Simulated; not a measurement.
# Bi2Te3: symmetry broken, then relaxed, part 2 of 3

Aim: for Bi2Te3, break the symmetry and see whether a relaxation comes back and disturb the structure and relax it again.

DFT PBE, scalar-relativistic, plane waves, PAW. The steps go on from the part before.

## (5) Relaxing from there

input.yaml reads:

```yaml
crystal:
  lattice:
    - [1.9238763983, 1.9247685073, 10.8994214697]
    - [-2.5845001085, 2.0603127545, 11.0201689651]
    - [-0.2129270937, -1.7516673035, 10.6924392875]
  atoms:
    - { symbol: Bi, position: [0.3971867351, 0.3968275936, 0.3958553068] }
    - { symbol: Bi, position: [0.6019492073, 0.6030473896, 0.6027134594] }
    - { symbol: Te, position: [0.0001292269, -0.000804119, 0.0017199639] }
    - { symbol: Te, position: [0.2199400911, 0.2172925006, 0.2134852894] }
    - { symbol: Te, position: [0.7807947396, 0.7836366351, 0.7862259804] }
basis:
  ecutwfc: 420
kpoints:
  mp_grid: { grid: [6, 6, 6] }
hamiltonian:
  xc: pbe
scf:
  occupations: { method: gaussian, width: 0.05 }
output:
  forces: true
  stress: true
  eigenvalues: true
relax:
  adjacent_minimum: "off"
  f_tol: 0.01
  max_steps: 80
  cell: { stress_tol: 0.1 }
```

Run with:

```sh
$ dft run input.yaml --threads 2 --pin off --max-ram 5120MiB --backend cpu --events-out ev --progress --plain --runs-dir out
```

Log:

```text
Warning: RAYON_NUM_THREADS=2 ignored (pool sized by the plan → 2); use --threads N
basis.fft_grid_basis auto: the FFT boxes are laid along the combinations [[1, 0, -1], [0, 1, -1], [0, 0, 1]] of the cell's own vectors, 4.257, 4.501 and 10.837 Å long. The dense box has 30×32×75 points. Along the cell's own vectors, as sized, it would have 80×80×75, 6.67 times as many. basis.fft_grid_basis: typed keeps the cell's own vectors: state it where this run's energies or levels are differenced outside the engine with another run's, or held beside a run that keeps those vectors.
Engine: dft, aarch64-unknown-linux-gnu
Pseudopotentials: kind: paw
Pseudopotential: Bi, paw, valence charge 15, recommended cutoff 420 eV (normal), Bi.paw
Pseudopotential: Te, paw, valence charge 16, recommended cutoff 420 eV (normal), Te.paw
Functional definition: PBE
  parameter kappa = 0.804
  parameter beta = 0.06672455060314922
  exchange = pbe_x(kappa = kappa, mu = beta*pi^2/3)
  correlation = pbe_c(beta = beta)
Crystal: 5 atoms, lattice volume = 182.319 Å³
Basis set: ecut = 420 eV, 3583 PW (Γ), FFT grids on a1−a3, a2−a3, a3, exchange–correlation on 60×64×150 points (8 copies of the dense FFT grid, shifted against one another)
Bands: 47, of which v1, the nominal top of the filled ones, is band 39 counted from 1 (38 counted from 0)
Symmetry: 1 space group operations
Space group: P1 (ITA 1), of the structure as read, at distance tolerance 5.7e-5 Å
k-points: 112 of 216 (time reversal used)
Non-local potential: Bi, projectors of the file, l = 0: 2, l = 1: 2, l = 2: 2, l = 3: 2
Non-local potential: Te, projectors of the file, l = 0: 2, l = 1: 2, l = 2: 2, l = 3: 2
PAW form: soft (Blöchl's): semilocal exchange-correlation on the pseudo side does not see the compensation charge
PAW one-centre angular grid: Bi, 590 points (default); XC on 64 Gauss nodes
PAW one-centre angular grid: Te, 590 points (default); XC on 64 Gauss nodes
Initial density: superposition of atomic densities (neutral atoms: chi_scale 0, normalization atom), corrected by the library's trained network
Initial wavefunctions: pseudopotential atomic-orbital guess
Functional: x = pbe(κ = 0.804, μ = 0.2195149727645171), c = pbe(β = 0.06672455060314922)
SCF iter   1: F=—  HF=-45733.789954 eV  |F-HF|=—  |Δ(HF+E_count)|=         —  Δρ=1.44e-3  dr2=7.75e-3  ethr=1.77e-3  ⟨swp⟩=9.3  Hψ=23038  notcnv=0  defer=10
preconditioner: auto → Resta (q_TF=auto, 2.368 Å⁻¹)  ε∞=4.1  [insulator: Δε(μ)=0.300 eV  Ē_g=8.283 eV  σ=0.050 eV  W_gap=1.00  n_scr=46 (ndim 8)  ℏωp=14.6 eV  f_vac=0.041  D(μ)=0.00/eV (n_scr^D=0)  ε∞_Penn≈4.1]
SCF iter   2: F=—  HF=-45733.786204 eV  |F-HF|=—  |Δ(HF+E_count)|=   3.75e-3  Δρ=7.75e-4  dr2=2.63e-3  ethr=9.94e-6  ⟨swp⟩=2.0  Hψ=10632  notcnv=0  defer=67
SCF iter   3: F=—  HF=-45733.786093 eV  |F-HF|=—  |Δ(HF+E_count)|=   1.12e-4  Δρ=4.38e-4  dr2=6.58e-4  ethr=3.37e-6  ⟨swp⟩=2.0  Hψ=5514  notcnv=0  defer=67
SCF iter   4: F=—  HF=-45733.786155 eV  |F-HF|=—  |Δ(HF+E_count)|=   6.18e-5  Δρ=1.39e-4  dr2=5.07e-5  ethr=8.44e-7  ⟨swp⟩=2.0  Hψ=6577  notcnv=0  defer=67
SCF iter   5: F=—  HF=-45733.786193 eV  |F-HF|=—  |Δ(HF+E_count)|=   3.83e-5  Δρ=6.98e-5  dr2=1.24e-5  ethr=6.51e-8  ⟨swp⟩=2.2  Hψ=6880  notcnv=0  defer=67
SCF iter   6: F=—  HF=-45733.786200 eV  |F-HF|=—  |Δ(HF+E_count)|=   7.18e-6  Δρ=1.97e-5  dr2=1.55e-6  ethr=1.59e-8  ⟨swp⟩=2.6  Hψ=8910  notcnv=0  defer=67
SCF iter   7: F=—  HF=-45733.786201 eV  |F-HF|=—  |Δ(HF+E_count)|=   6.42e-7  Δρ=8.75e-6  dr2=8.20e-7  ethr=1.98e-9  ⟨swp⟩=3.0  Hψ=9245  notcnv=0  defer=67
SCF iter   8: F=-45733.786201 eV  HF=-45733.786201 eV  |F-HF|=8.67e-9  |Δ(HF+E_count)|=   4.20e-8  Δρ=2.51e-6  dr2=1.47e-8  ethr=1.28e-10  ⟨swp⟩=9.8  Hψ=23674  notcnv=0
SCF 1 converged in 8 iterations: F = -45733.786201 eV  dr2 = 1.47e-8
relax step   1: F+E_penalty+E_count = -45733.78620066 eV  Δ(F+E_penalty+E_count) = +0.000e0 eV  max|allowed force component| = 7.928e-1 eV/Å  Δτ_max = 0.0000 Å  P = +1.014 GPa  Ω = 182.319 Å³  (8 SCF iters, dr2 threshold 1.00e-7 eV, accepted)
Crystal: 5 atoms, lattice volume = 185.543 Å³
Basis set: ecut = 420 eV, 3647 PW (Γ), FFT grids on a1−a3, a2−a3, a3, exchange–correlation on 60×64×150 points (8 copies of the dense FFT grid, shifted against one another)
Initial density: handed on by an earlier stage of this run
Initial wavefunctions: those handed on with the density
iter 1 solved again at ethr=5.91e-5 eV; its pass at ethr=3.10e-3 eV (dr2=4.61e-2 eV) is discarded
SCF iter   1: F=—  HF=-45734.126224 eV  |F-HF|=—  |Δ(HF+E_count)|=         —  Δρ=4.58e-3  dr2=4.78e-2  ethr=5.91e-5  ⟨swp⟩=1.8  Hψ=29902  notcnv=0
preconditioner: auto → Resta (q_TF=auto, 2.361 Å⁻¹)  ε∞=4.1  [insulator: Δε(μ)=0.488 eV  Ē_g=8.182 eV  σ=0.050 eV  W_gap=1.00  n_scr=44 (ndim 8)  ℏωp=14.4 eV  f_vac=0.044  D(μ)=0.00/eV (n_scr^D=0)  ε∞_Penn≈4.1]
SCF iter   2: F=—  HF=-45734.120683 eV  |F-HF|=—  |Δ(HF+E_count)|=   5.54e-3  Δρ=2.62e-3  dr2=1.36e-2  ethr=5.91e-5  ⟨swp⟩=1.3  Hψ=5325  notcnv=0
SCF iter   3: F=—  HF=-45734.120114 eV  |F-HF|=—  |Δ(HF+E_count)|=   5.68e-4  Δρ=8.81e-4  dr2=7.79e-3  ethr=1.74e-5  ⟨swp⟩=2.0  Hψ=6280  notcnv=0
SCF iter   4: F=—  HF=-45734.119539 eV  |F-HF|=—  |Δ(HF+E_count)|=   5.75e-4  Δρ=2.65e-4  dr2=6.42e-4  ethr=9.98e-6  ⟨swp⟩=1.3  Hψ=5411  notcnv=0
SCF iter   5: F=—  HF=-45734.119533 eV  |F-HF|=—  |Δ(HF+E_count)|=   5.54e-6  Δρ=1.28e-4  dr2=3.45e-5  ethr=8.23e-7  ⟨swp⟩=1.4  Hψ=5350  notcnv=0
SCF iter   6: F=—  HF=-45734.119613 eV  |F-HF|=—  |Δ(HF+E_count)|=   8.00e-5  Δρ=4.03e-5  dr2=4.01e-6  ethr=4.43e-8  ⟨swp⟩=2.0  Hψ=6885  notcnv=0
SCF iter   7: F=-45734.119617 eV  HF=-45734.119617 eV  |F-HF|=3.99e-8  |Δ(HF+E_count)|=   3.17e-6  Δρ=8.91e-6  dr2=2.77e-7  ethr=6.41e-10  ⟨swp⟩=6.2  Hψ=28975  notcnv=0
SCF 2 converged in 7 iterations: F = -45734.119617 eV  dr2 = 2.77e-7
relax step   2: F+E_penalty+E_count = -45734.11961657 eV  Δ(F+E_penalty+E_count) = -3.334e-1 eV  max|allowed force component| = 1.795e-1 eV/Å  Δτ_max = 0.1943 Å  P = -0.590 GPa  Ω = 185.543 Å³  energy of the carried Pulay correction = -5.146e-4 eV  (7 SCF iters, dr2 threshold 5.00e-7 eV, accepted)
Crystal: 5 atoms, lattice volume = 184.950 Å³
Basis set: ecut = 420 eV, 3633 PW (Γ), FFT grids on a1−a3, a2−a3, a3, exchange–correlation on 60×64×150 points (8 copies of the dense FFT grid, shifted against one another)
iter 1 solved again at ethr=9.98e-5 eV; its pass at ethr=3.10e-3 eV (dr2=7.79e-2 eV) is discarded
SCF iter   1: F=—  HF=-45734.143105 eV  |F-HF|=—  |Δ(HF+E_count)|=         —  Δρ=4.79e-3  dr2=7.76e-2  ethr=9.98e-5  ⟨swp⟩=2.0  Hψ=30330  notcnv=0
preconditioner: auto → Resta (q_TF=auto, 2.363 Å⁻¹)  ε∞=4.0  [insulator: Δε(μ)=0.681 eV  Ē_g=8.337 eV  σ=0.050 eV  W_gap=1.00  n_scr=44 (ndim 8)  ℏωp=14.4 eV  f_vac=0.071  D(μ)=0.00/eV (n_scr^D=0)  ε∞_Penn≈4.0]
SCF iter   2: F=—  HF=-45734.138908 eV  |F-HF|=—  |Δ(HF+E_count)|=   4.20e-3  Δρ=3.11e-3  dr2=2.19e-2  ethr=9.95e-5  ⟨swp⟩=2.6  Hψ=6458  notcnv=0  defer=1
SCF iter   3: F=—  HF=-45734.138858 eV  |F-HF|=—  |Δ(HF+E_count)|=   5.00e-5  Δρ=1.56e-3  dr2=6.93e-3  ethr=2.81e-5  ⟨swp⟩=1.3  Hψ=5356  notcnv=0  defer=1
SCF iter   4: F=—  HF=-45734.139222 eV  |F-HF|=—  |Δ(HF+E_count)|=   3.64e-4  Δρ=2.36e-4  dr2=1.14e-4  ethr=8.88e-6  ⟨swp⟩=2.0  Hψ=6133  notcnv=0  defer=1
SCF iter   5: F=—  HF=-45734.139360 eV  |F-HF|=—  |Δ(HF+E_count)|=   1.38e-4  Δρ=7.97e-5  dr2=2.49e-5  ethr=1.46e-7  ⟨swp⟩=2.0  Hψ=6923  notcnv=0  defer=1
SCF iter   6: F=—  HF=-45734.139370 eV  |F-HF|=—  |Δ(HF+E_count)|=   9.42e-6  Δρ=2.94e-5  dr2=6.86e-6  ethr=3.20e-8  ⟨swp⟩=2.1  Hψ=6609  notcnv=0  defer=1
SCF iter   7: F=-45734.139371 eV  HF=-45734.139371 eV  |F-HF|=2.44e-7  |Δ(HF+E_count)|=   9.95e-7  Δρ=9.52e-6  dr2=2.39e-7  ethr=6.41e-10  ⟨swp⟩=6.3  Hψ=26774  notcnv=0
SCF 3 converged in 7 iterations: F = -45734.139371 eV  dr2 = 2.39e-7
relax step   3: F+E_penalty+E_count = -45734.13937079 eV  Δ(F+E_penalty+E_count) = -1.975e-2 eV  max|allowed force component| = 2.742e-1 eV/Å  Δτ_max = 0.1928 Å  P = +0.937 GPa  Ω = 184.950 Å³  energy of the carried Pulay correction = -4.206e-4 eV  (7 SCF iters, dr2 threshold 5.00e-7 eV, accepted)
[... 12 lines left out ...]
relax step   4: F+E_penalty+E_count = -45734.17011347 eV  Δ(F+E_penalty+E_count) = -3.074e-2 eV  max|allowed force component| = 5.765e-2 eV/Å  Δτ_max = 0.0806 Å  P = +0.088 GPa  Ω = 185.871 Å³  energy of the carried Pulay correction = -5.664e-4 eV  (7 SCF iters, dr2 threshold 5.00e-7 eV, accepted)
[... 11 lines left out ...]
relax step   5: F+E_penalty+E_count = -45734.17167653 eV  Δ(F+E_penalty+E_count) = -1.563e-3 eV  max|allowed force component| = 7.698e-3 eV/Å  Δτ_max = 0.0396 Å  P = -0.006 GPa  Ω = 184.707 Å³  energy of the carried Pulay correction = -3.820e-4 eV  (6 SCF iters, dr2 threshold 2.08e-7 eV, accepted)
[... 12 lines left out ...]
relax step   6: F+E_penalty+E_count = -45734.17317182 eV  Δ(F+E_penalty+E_count) = -1.495e-3 eV  max|allowed force component| = 3.234e-2 eV/Å  Δτ_max = 0.0349 Å  P = +0.103 GPa  Ω = 183.253 Å³  energy of the carried Pulay correction = -1.499e-4 eV  (7 SCF iters, dr2 threshold 5.01e-8 eV, accepted)
[... 11 lines left out ...]
relax step   7: F+E_penalty+E_count = -45734.17341553 eV  Δ(F+E_penalty+E_count) = -2.437e-4 eV  max|allowed force component| = 1.621e-2 eV/Å  Δτ_max = 0.0164 Å  P = -0.104 GPa  Ω = 183.591 Å³  energy of the carried Pulay correction = -2.041e-4 eV  (6 SCF iters, dr2 threshold 6.54e-8 eV, accepted)
[... 9 lines left out ...]
relax step   8: F+E_penalty+E_count = -45734.17383753 eV  Δ(F+E_penalty+E_count) = -4.220e-4 eV  max|allowed force component| = 1.333e-3 eV/Å  Δτ_max = 0.0098 Å  P = -0.004 GPa  Ω = 182.830 Å³  energy of the carried Pulay correction = -8.206e-5 eV  (5 SCF iters, dr2 threshold 4.06e-8 eV, accepted)
Basis set: ecut = 420 eV, 3599 PW (Γ), FFT grids on a1−a3, a2−a3, a3, exchange–correlation on 60×60×150 points (8 copies of the dense FFT grid, shifted against one another)
Initial wavefunctions: pseudopotential atomic-orbital guess (no wavefunctions were taken with the density)
iter 1 solved again at ethr=4.15e-7 eV; its pass at ethr=3.10e-3 eV (dr2=3.24e-4 eV) is discarded
SCF iter   1: F=—  HF=-45734.167556 eV  |F-HF|=—  |Δ(HF+E_count)|=         —  Δρ=4.80e-4  dr2=1.16e-5  ethr=4.15e-7  ⟨swp⟩=3.6  Hψ=36996  notcnv=0
preconditioner: auto → Resta (q_TF=auto, 2.367 Å⁻¹)  ε∞=4.1  [insulator: Δε(μ)=0.528 eV  Ē_g=8.254 eV  σ=0.050 eV  W_gap=1.00  n_scr=44 (ndim 8)  ℏωp=14.5 eV  f_vac=0.037  D(μ)=0.00/eV (n_scr^D=0)  ε∞_Penn≈4.1]
SCF iter   2: F=—  HF=-45734.172519 eV  |F-HF|=—  |Δ(HF+E_count)|=   4.96e-3  Δρ=2.42e-4  dr2=2.78e-6  ethr=1.48e-8  ⟨swp⟩=2.0  Hψ=6811  notcnv=0
SCF iter   3: F=—  HF=-45734.174296 eV  |F-HF|=—  |Δ(HF+E_count)|=   1.78e-3  Δρ=2.12e-5  dr2=8.95e-7  ethr=3.57e-9  ⟨swp⟩=2.0  Hψ=6811  notcnv=0
SCF iter   4: F=—  HF=-45734.174306 eV  |F-HF|=—  |Δ(HF+E_count)|=   1.04e-5  Δρ=5.59e-6  dr2=7.69e-8  ethr=1.15e-9  ⟨swp⟩=1.3  Hψ=5471  notcnv=0
SCF iter   5: F=—  HF=-45734.174307 eV  |F-HF|=—  |Δ(HF+E_count)|=   6.52e-7  Δρ=1.32e-6  dr2=3.94e-9  ethr=9.86e-11  ⟨swp⟩=1.6  Hψ=5584  notcnv=0
SCF iter   6: F=—  HF=-45734.174307 eV  |F-HF|=—  |Δ(HF+E_count)|=   2.35e-8  Δρ=4.31e-7  dr2=8.02e-10  ethr=5.05e-12  ⟨swp⟩=2.0  Hψ=7772  notcnv=0
SCF iter   7: F=-45734.174307 eV  HF=-45734.174307 eV  |F-HF|=5.82e-11  |Δ(HF+E_count)|=  7.13e-10  Δρ=1.34e-7  dr2=6.57e-11  ethr=1.00e-12  ⟨swp⟩=5.6  Hψ=21932  notcnv=0
SCF 9 converged in 7 iterations: F = -45734.174307 eV  dr2 = 6.57e-11
relax step   9: F+E_penalty+E_count = -45734.17430698 eV  Δ(F+E_penalty+E_count) = -4.694e-4 eV  max|allowed force component| = 1.312e-3 eV/Å  Δτ_max = 0.0000 Å  P = -0.005 GPa  Ω = 182.830 Å³  stress off target by 1.43e-2 GPa  SCF on the basis re-selected at this cell (its energy is not comparable with the rows above)  (7 SCF iters)
basis re-selected at this cell: Δ(F+E_penalty+E_count) = -4.694e-4 eV, ΔP = -0.000 GPa vs the last step (what re-selecting the basis moved, of the pressure what is left beyond the Pulay correction that the steps carried, after the strain that the cell walked since its last selection, with what the two solves' SCF thresholds leave and, on support functions, any second-order correction that the steps lacked; it is no measure of the basis error at this ecutwfc). The dense FFT grid was sized anew with the basis: this SCF ran on 30×30×75 points, the steps before it on 30×32×75, so part of this shift can come from that change (see relax.cell in the input reference). This SCF's stress stands 1.43e-2 GPa from its target on what of the cell is left free (relax.cell.stress_tol is 1.00e-1 GPa) and its largest allowed force component is 1.31e-3 eV/Å (relax.f_tol is 1.00e-2 eV/Å): within both
SCF converged after 7 iterations
Free energy (F): -45734.174307 eV
Harris-Foulkes:  -45734.174307 eV  (|F-HF|=5.82e-11)
Internal energy: -45734.174307 eV  (E = F + TS)
E sigma→0 (E₀):  -45734.174307 eV
Fermi energy:    8.196769 eV
--- Per-component energies (eV) ---
  E_band       = -1069.640672
  E_kinetic    = 1141.562804
  E_local      = -7444.342488  (includes V_loc(G=0)·N_el)
  E_nonlocal   = 191.640891
  E_hartree    = 3676.593182
  E_xc         = -674.998115
  E_vxc        = -599.842815  (∫ρ·V_xc dr)
  E_paw        = -35312.630620  (= ΣΔE_a)
  E_vpaw       = -1711.844335  (= ΣTr[D̂ρ^β])
  E_aug_tail   = -0.001415  (compensation charges beyond the density's cutoff)
  E_ewald      = -7311.998545
  E_smearing   = -0.000000  (= −TS)
  E_closure    = -0.000000  (closes the sum)
  Σ components = -45734.174307   (vs F -45734.174307, Δ=0.00e0)
--- Forces (eV/Å), atoms counted from 1 ---
  atom   1  Bi     0.00002701     0.00074183     0.00128766
  atom   2  Bi    -0.00002905    -0.00054267    -0.00105893
  atom   3  Te     0.00000119    -0.00006867    -0.00016038
  atom   4  Te     0.00017282    -0.00045679    -0.00131192
  atom   5  Te    -0.00017197     0.00032630     0.00124350
  max |Σ_I F_I| component: 7.55e-8 eV/Å
--- Stress (GPa, compression-positive) ---
       -0.009431       0.003427       0.001171
        0.003427       0.001500      -0.009298
        0.001171      -0.009298      -0.006372
  P = ⅓ Tr σ = -0.0048 GPa (-0.048 kbar)
--- Band table (eV; the first three rows and the last of 112) ---
  k-point 0: bands = ["-28.3696", "-28.3696", "-28.3693", "-28.3692", "-28.3613", "-28.3611", "-28.3603", "-28.3601", "-28.3569", "-28.3567", "-28.2288", "-28.2218", "-28.2218", "-28.1918", "-28.1917", "-15.0051", "-15.0050", "-15.0037", "-15.0037", "-14.9986", "-14.9976", "-14.9949", "-14.9949", "-14.9938", "-14.9938", "-4.8447", "-4.2859", "-2.8294", "-0.7954", "-0.0945", "6.1285", "6.1919", "6.5156", "6.5183", "6.6550", "6.6640", "7.3354", "7.3362", "7.9333", "8.4602", "9.0261", "9.0294", "10.0007", "10.1989", "10.2012", "13.1602", "14.0294"]
  k-point 1: bands = ["-28.3696", "-28.3694", "-28.3692", "-28.3690", "-28.3613", "-28.3611", "-28.3602", "-28.3602", "-28.3567", "-28.3566", "-28.2287", "-28.2219", "-28.2218", "-28.1917", "-28.1915", "-15.0069", "-15.0053", "-15.0026", "-15.0013", "-14.9974", "-14.9964", "-14.9957", "-14.9950", "-14.9947", "-14.9935", "-4.6158", "-4.0841", "-2.6933", "-0.9579", "-0.3741", "5.0857", "5.2983", "5.8283", "5.9221", "6.4558", "6.9796", "7.0936", "7.2712", "7.5587", "9.2692", "9.4822", "9.6154", "10.1836", "10.3385", "10.9825", "12.6344", "13.4189"]
  k-point 2: bands = ["-28.3695", "-28.3692", "-28.3690", "-28.3685", "-28.3615", "-28.3613", "-28.3605", "-28.3601", "-28.3564", "-28.3563", "-28.2284", "-28.2220", "-28.2219", "-28.1917", "-28.1910", "-15.0113", "-15.0094", "-15.0001", "-14.9993", "-14.9981", "-14.9974", "-14.9928", "-14.9925", "-14.9916", "-14.9915", "-3.9632", "-3.5547", "-2.4064", "-1.5921", "-1.0478", "3.8450", "4.7857", "5.0801", "5.3454", "5.8182", "5.8942", "6.9203", "7.2744", "7.4207", "9.0417", "9.6583", "9.9942", "10.8500", "11.1917", "11.8758", "12.1233", "13.6264"]
  k-point 111: bands = ["-28.3696", "-28.3696", "-28.3693", "-28.3692", "-28.3613", "-28.3611", "-28.3603", "-28.3601", "-28.3569", "-28.3567", "-28.2288", "-28.2218", "-28.2218", "-28.1918", "-28.1917", "-15.0051", "-15.0050", "-15.0037", "-15.0037", "-14.9986", "-14.9976", "-14.9949", "-14.9949", "-14.9938", "-14.9938", "-4.7855", "-4.4094", "-2.6191", "-1.2111", "0.2140", "5.6976", "6.4659", "6.4727", "6.6759", "6.7762", "6.7772", "7.2116", "7.2170", "7.6645", "8.7427", "9.2562", "9.2591", "9.8646", "9.9698", "9.9720", "13.1882", "13.9431"]
--- Relaxed structure (8 steps of the walk, 8 accepted, 1 SCFs on fresh bases) ---
  F+E_penalty+E_count = -45734.17430698 eV   max|allowed force component| = 1.312e-3 eV/Å   (the final SCF, on the basis selected at the relaxed cell)
  cell:  # Å, volume = 182.8298 Å³
    - [2.2211481293266004, 1.2935105458023342, 10.682163885828004]
    - [-2.2258474673398756, 1.2940023832372471, 10.682707364401153]
    - [-0.0019182530731013947, -2.5552486452407748, 10.679612582076755]
  atoms:
    - { symbol: Bi, position: [0.39703470708450944, 0.39683157445558737, 0.3982276686925702] }
    - { symbol: Bi, position: [0.602954320909804, 0.6031570389864086, 0.6017922850408293] }
    - { symbol: Te, position: [5.878392230725224e-6, 6.137701180535821e-6, -9.469067836218488e-6] }
    - { symbol: Te, position: [0.21605005925401666, 0.2164220500875319, 0.21409791500372957] }
    - { symbol: Te, position: [0.7839550343594395, 0.7835831986692919, 0.7858916002307074] }
```

Wall time 7.1 min (2 threads of Arm Neoverse V1, shared host); peak memory 0.92 GiB.

Step by step:

| step | E - E(step 1) (eV/cell) | largest force component (eV/Å) | pressure (GPa) | volume (Å³) |
| --- | --- | --- | --- | --- |
| 1 | 0.0000 | 0.7928 | 1.01 | 182.32 |
| 2 | -0.3334 | 0.1795 | -0.59 | 185.54 |
| 3 | -0.3532 | 0.2742 | 0.94 | 184.95 |
| 4 | -0.3839 | 0.0576 | 0.09 | 185.87 |
| 5 | -0.3855 | 0.0077 | -0.01 | 184.71 |
| 6 | -0.3870 | 0.0323 | 0.10 | 183.25 |
| 7 | -0.3872 | 0.0162 | -0.10 | 183.59 |
| 8 | -0.3876 | 0.0013 | 0.00 | 182.83 |
| 9 | -0.3881 | 0.0013 | 0.00 | 182.83 |

Step 1 is the start. Step 9 repeats the geometry before it on a plane-wave basis chosen anew for that cell, so its energy need not be comparable with the rows above.

|  | before | after | change |
| --- | --- | --- | --- |
| a (Å) | 11.234 | 10.987 | -2.2 % |
| b (Å) | 11.505 | 10.989 | -4.5 % |
| c (Å) | 10.837 | 10.981 | +1.3 % |
| α (°) | 23.00 | 23.35 | +1.5 % |
| β (°) | 22.15 | 23.35 | +5.4 % |
| γ (°) | 22.85 | 23.35 | +2.2 % |
| volume (Å³/atom) | 36.46 | 36.57 | +0.3 % |
| shortest distance (Å) | 2.984 | 3.091 | +3.6 % |
| space group (0.01 Å) | P1 | C2/m | changed |

[end of part 2 of 3]
